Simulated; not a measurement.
# CH7AlOSi: one molecule under many settings, part 2 of 2

Gaussian basis; the settings change from run to run. Earlier steps stand in the parts before.

## 7. BLYP/cc-pVDZ

Options: unrestricted orbitals, density fitting with cc-pVTZ-jkfit, D3(BJ) with three-body dispersion.

Input file in.yaml:

```yaml
crystal:
  periodic: [false, false, false]
  atoms:
    - {symbol: C, position_ang: [-0.165478, 1.641829, -0.750714]}
    - {symbol: Si, position_ang: [0.441766, -0.121275, -0.999182]}
    - {symbol: Al, position_ang: [0.098344, -1.559020, 0.953622]}
    - {symbol: O, position_ang: [-0.719492, -0.828905, 2.255838]}
    - {symbol: H, position_ang: [0.360117, 2.115959, 0.080686]}
    - {symbol: H, position_ang: [-1.232079, 1.651432, -0.517332]}
    - {symbol: H, position_ang: [-0.002787, 2.241877, -1.648621]}
    - {symbol: H, position_ang: [-0.249325, -0.727320, -2.178920]}
    - {symbol: H, position_ang: [1.894262, -0.107267, -1.354002]}
    - {symbol: H, position_ang: [0.556618, -3.076442, 1.107864]}
    - {symbol: H, position_ang: [-0.916645, -1.287767, 3.071362]}
basis:
  gaussian: {orbitals: cc-pVDZ, fitting: {mean_field: cc-pVTZ-jkfit}}
magnetization: {spin_polarized: true, initial_magnetization: 0}
hamiltonian: {xc: {name: BLYP}, dispersion: d3bjatm}
output: {forces: true}
```

Launch:

```console
$ dft run in.yaml --threads 2 --pin off --events-out ev --progress --plain --max-ram 4352MiB
```

What it wrote, cut to the lines that bear on the results:

```text
Functional definition: BLYP
  name "BLYP"
  cite "Becke, Phys. Rev. A 38, 3098 (1988) doi:10.1103/PhysRevA.38.3098"
  cite "Lee, Yang & Parr, Phys. Rev. B 37, 785 (1988) doi:10.1103/PhysRevB.37.785"
[...]
610 factors; integrals over basis functions are off by at most 1.1e-1 eV
[...]
mean field -17672.28868583 eV, -649.4446304967 hartree, gradient 1.4e-5 eV, S^2 0.000000; 0 other end points of the search recorded, 0 dependent functions left out
[...]
reference -17672.28907586 eV, -649.4446448300 hartree; 24, 24 occupied and 75, 75 virtual orbitals, 610 factors
Total energy: -17672.73179079 eV, -649.4609143038 hartree
Atom 0 at    -0.165478     1.641829    -0.750714 Å, force     0.003807     0.000296    -0.012086 eV/Å
Atom 1 at     0.441766    -0.121275    -0.999182 Å, force     0.042678    -0.368064     0.167309 eV/Å
Atom 2 at     0.098344    -1.559020     0.953622 Å, force     0.567674    -0.464942    -0.936859 eV/Å
Atom 3 at    -0.719492    -0.828905     2.255838 Å, force    -0.432609     1.015035     0.192681 eV/Å
Atom 4 at     0.360117     2.115959     0.080686 Å, force     0.265954     0.242825     0.422105 eV/Å
Atom 5 at    -1.232079     1.651432    -0.517332 Å, force    -0.541613     0.006577     0.117739 eV/Å
Atom 6 at    -0.002787     2.241877    -1.648621 Å, force     0.078703     0.317532    -0.455319 eV/Å
Atom 7 at    -0.249325    -0.727320    -2.178920 Å, force    -0.144604    -0.124376    -0.252859 eV/Å
Atom 8 at     1.894262    -0.107267    -1.354002 Å, force     0.306565     0.006487    -0.078941 eV/Å
Atom 9 at     0.556618    -3.076442     1.107864 Å, force     0.061278    -0.197519     0.014293 eV/Å
Atom 10 at    -0.916645    -1.287767     3.071362 Å, force    -0.207833    -0.433850     0.821937 eV/Å
Dipole moment:    -0.075261    -0.005306     0.201124 e Å
```

Run time: 1.6 s. Hardware: 2 threads of Intel Xeon Platinum 8488C, shared host.

Largest force 1.190 eV/Å, dipole 1.03 D, ⟨S²⟩ 0.000.

## 8. r2SCAN/ANO-RCC-VTZP

Set apart from the defaults: charge +1, multiplicity 2, rVV10 dispersion.

in.yaml, as its differences from that of step 7:

```diff
@@ -15,5 +15,5 @@
 basis:
-  gaussian: {orbitals: cc-pVDZ, fitting: {mean_field: cc-pVTZ-jkfit}}
-magnetization: {spin_polarized: true, initial_magnetization: 0}
-hamiltonian: {xc: {name: BLYP}, dispersion: d3bjatm}
-output: {forces: true}
+  gaussian: {orbitals: ANO-RCC-VTZP}
+total_charge: 1
+magnetization: {spin_polarized: true, initial_magnetization: 1}
+hamiltonian: {xc: {name: r2SCAN}, dispersion: rvv10}
```

Launched as before.

What it wrote, cut to the lines that bear on the results:

```text
Functional definition: r2SCAN+rVV10
  name "r2SCAN+rVV10"
  cite "Furness, Kaplan, Ning, Perdew & Sun, J. Phys. Chem. Lett. 11, 8208 (2020) doi:10.1021/acs.jpclett.0c02405"
  cite "Furness, Kaplan, Ning, Perdew & Sun, J. Phys. Chem. Lett. 11, 9248 (2020) doi:10.1021/acs.jpclett.0c03077"
  cite "Vydrov & Van Voorhis, J. Chem. Phys. 133, 244103 (2010) doi:10.1063/1.3521275"
  cite "Sabatini, Gorni & de Gironcoli, Phys. Rev. B 87, 041108(R) (2013) doi:10.1103/PhysRevB.87.041108"
  cite "Ning et al., Phys. Rev. B 106, 075422 (2022) doi:10.1103/PhysRevB.106.075422"
  parent "r2scan"
[...]
1544 factors; their error is unknown
[...]
mean field -17692.39231123 eV, -650.1834251034 hartree, gradient 3.2e-5 eV, S^2 0.761213; 3 other end points of the search recorded, 0 dependent functions left out
reference -17692.39233206 eV, -650.1834258689 hartree; 24, 23 occupied and 202, 203 virtual orbitals, 1544 factors
Total energy: -17692.39233206 eV, -650.1834258689 hartree
Relativity: scalar
```

It took 24 s on 2 threads of Intel Xeon Platinum 8488C, shared host; peak memory 0.74 GiB.

⟨S²⟩ 0.761.

## 9. RPBE/cc-pVTZ-DK

This run has density fitting with cc-pVTZ-jkfit, D4 dispersion.

in.yaml, as its differences from that of step 8:

```diff
@@ -15,5 +15,3 @@
 basis:
-  gaussian: {orbitals: ANO-RCC-VTZP}
-total_charge: 1
-magnetization: {spin_polarized: true, initial_magnetization: 1}
-hamiltonian: {xc: {name: r2SCAN}, dispersion: rvv10}
+  gaussian: {orbitals: cc-pVTZ-DK, fitting: {mean_field: cc-pVTZ-jkfit}}
+hamiltonian: {xc: {name: RPBE}, dispersion: d4}
```

Same command.

What it wrote:

```text
Functional definition: RPBE
  name "RPBE"
  cite "Hammer, Hansen & Nørskov, Phys. Rev. B 59, 7413 (1999) doi:10.1103/PhysRevB.59.7413"
  cite "Perdew, Burke & Ernzerhof, Phys. Rev. Lett. 77, 3865 (1996) doi:10.1103/PhysRevLett.77.3865"
  parameter kappa = 0.804
  parameter beta = 0.06672455060314922
  exchange = rpbe_x(kappa = kappa, mu = beta*pi^2/3)
  correlation = pbe_c(beta = beta)
610 factors; integrals over basis functions are off by at most 7.5e-1 eV
mean field evaluation 1: about -17690.3445 eV, gradient 8.7e1 eV
mean field evaluation 2: about -17602.3178 eV, gradient 1.9e2 eV
mean field evaluation 4: about -17704.2868 eV, gradient 1.8e1 eV
mean field evaluation 8: about -17705.0193 eV, gradient 1.1e-1 eV
mean field evaluation 16: about -17705.0190 eV, gradient 2.0e-5 eV
mean field -17705.01903349 eV, -650.6474485878 hartree, gradient 2.0e-5 eV, S^2 0.000000; 0 other end points of the search recorded, 0 dependent functions left out
reference -17705.01908541 eV, -650.6474504960 hartree; 24, 24 occupied and 202, 202 virtual orbitals, 610 factors
Total energy: -17705.67521491 eV, -650.6715628103 hartree
Relativity: scalar
```

Run time: 2 s. Hardware: 2 threads of Intel Xeon Platinum 8488C, shared host.

## 10. HSE06/x2c-TZVPPall

This run has coordinates scaled by 0.92, D4 dispersion.

Input file in.yaml:

```yaml
crystal:
  periodic: [false, false, false]
  atoms:
    - {symbol: C, position_ang: [-0.152239, 1.510482, -0.690657]}
    - {symbol: Si, position_ang: [0.406424, -0.111573, -0.919247]}
    - {symbol: Al, position_ang: [0.090476, -1.434299, 0.877332]}
    - {symbol: O, position_ang: [-0.661932, -0.762593, 2.075371]}
    - {symbol: H, position_ang: [0.331307, 1.946683, 0.074231]}
    - {symbol: H, position_ang: [-1.133513, 1.519317, -0.475946]}
    - {symbol: H, position_ang: [-0.002564, 2.062527, -1.516731]}
    - {symbol: H, position_ang: [-0.229379, -0.669135, -2.004606]}
    - {symbol: H, position_ang: [1.742721, -0.098686, -1.245682]}
    - {symbol: H, position_ang: [0.512089, -2.830326, 1.019235]}
    - {symbol: H, position_ang: [-0.843314, -1.184746, 2.825653]}
basis:
  gaussian: {orbitals: x2c-TZVPPall}
hamiltonian: {xc: {name: HSE06}, dispersion: d4}
output: {forces: true}
```

The command is unchanged.

What it wrote, cut to the lines that bear on the results:

```text
Functional definition: HSE06
  name "HSE06"
  cite "Heyd, Scuseria & Ernzerhof, J. Chem. Phys. 118, 8207 (2003) doi:10.1063/1.1564060"
  cite "Krukau, Vydrov, Izmaylov & Scuseria, J. Chem. Phys. 125, 224106 (2006) doi:10.1063/1.2404663"
  cite "Heyd & Scuseria, J. Chem. Phys. 120, 7274 (2004) doi:10.1063/1.1668634"
  cite "Ernzerhof & Perdew, J. Chem. Phys. 109, 3313 (1998) doi:10.1063/1.476928"
  cite "Perdew, Burke & Ernzerhof, Phys. Rev. Lett. 77, 3865 (1996) doi:10.1103/PhysRevLett.77.3865"
  parent pbe
[...]
  # The whole range is PBE's own exchange, as in plane waves. The composition of these papers is wPBEh.
[...]
1332 factors; their error is unknown
122 factors; integrals over basis functions are off by at most 5.9e-7 eV
[...]
Atom 1 at     0.406424    -0.111573    -0.919247 Å, force     0.216195    -1.148336     0.351217 eV/Å
Atom 2 at     0.090476    -1.434299     0.877332 Å, force     1.613840    -1.432790    -2.571843 eV/Å
Atom 3 at    -0.661932    -0.762593     2.075371 Å, force    -1.319712     4.307255    -0.367141 eV/Å
Atom 4 at     0.331307     1.946683     0.074231 Å, force     1.753931     1.697736     2.847584 eV/Å
Atom 5 at    -1.133513     1.519317    -0.475946 Å, force    -3.660891     0.118771     0.813646 eV/Å
Atom 6 at    -0.002564     2.062527    -1.516731 Å, force     0.524035     2.120754    -3.038374 eV/Å
Atom 7 at    -0.229379    -0.669135    -2.004606 Å, force    -1.227193    -1.160371    -2.183102 eV/Å
Atom 8 at     1.742721    -0.098686    -1.245682 Å, force     2.674753    -0.028778    -0.685761 eV/Å
Atom 9 at     0.512089    -2.830326     1.019235 Å, force     0.628794    -2.120245     0.237596 eV/Å
Atom 10 at    -0.843314    -1.184746     2.825653 Å, force    -1.276033    -2.221991     4.688548 eV/Å
Dipole moment:    -0.089926     0.031593     0.209347 e Å
```

Run time: 6 s. Hardware: 2 threads of Intel Xeon Platinum 8488C, shared host; peak memory 0.72 GiB.

Largest force 5.343 eV/Å, dipole 1.10 D.

## 11. All runs side by side

```
              level  charge  multiplicity               geometry  functions  energy (eV)   time
   PBEsol/6-31++G**       0             1                 scaled        126   -17619.675  1.1 s
    wB97X/6-31++G**       0             1  relaxed, point charge        126   -17672.707    6 s
    PBE/aug-cc-pVDZ       0             1                relaxed        163   -17662.529  2.7 s
       B3LYP/STO-3G       0             1  relaxed, point charge         35   -17461.557  0.5 s
 LC-wPBE/def2-TZVPD       1             2                 scaled        226   -17658.203   31 s
       BLYP/cc-pVDZ       0             1                relaxed         99   -17672.732  1.6 s
r2SCAN/ANO-RCC-VTZP       1             2                relaxed        226   -17692.392   24 s
    RPBE/cc-pVTZ-DK       0             1                relaxed        226   -17705.675    2 s
 HSE06/x2c-TZVPPall       0             1                 scaled        244   -17694.062    6 s
```

## 12. Outcome

What follows sums up all 2 parts.

```
                                         quantity                     value
                                             runs                         9
                                         quickest       B3LYP/STO-3G, 0.5 s
                                          slowest  LC-wPBE/def2-TZVPD, 31 s
spread of total energies, same state and geometry                   43.1 eV
                  dipole, same state and geometry            0.73 to 1.03 D
```

In words: LC-wPBE/def2-TZVPD took 62 times as long as B3LYP/STO-3G. The jobs differ in tasks and options as well as level. Total energies at one charge and spin differ by 43 eV between levels, so only differences within one level mean anything. Some of these runs are scalar-relativistic and others not, which shifts the totals of all-electron atoms past neon by eV; core potentials, where a basis has them, take the core out of the total altogether. At the PBE0-D4/def2-TZVP geometry and in the same state, runs without warnings or point charges leave forces up to 1.19 eV/Å (BLYP/cc-pVDZ), against 5.3 eV/Å where the atoms were moved.
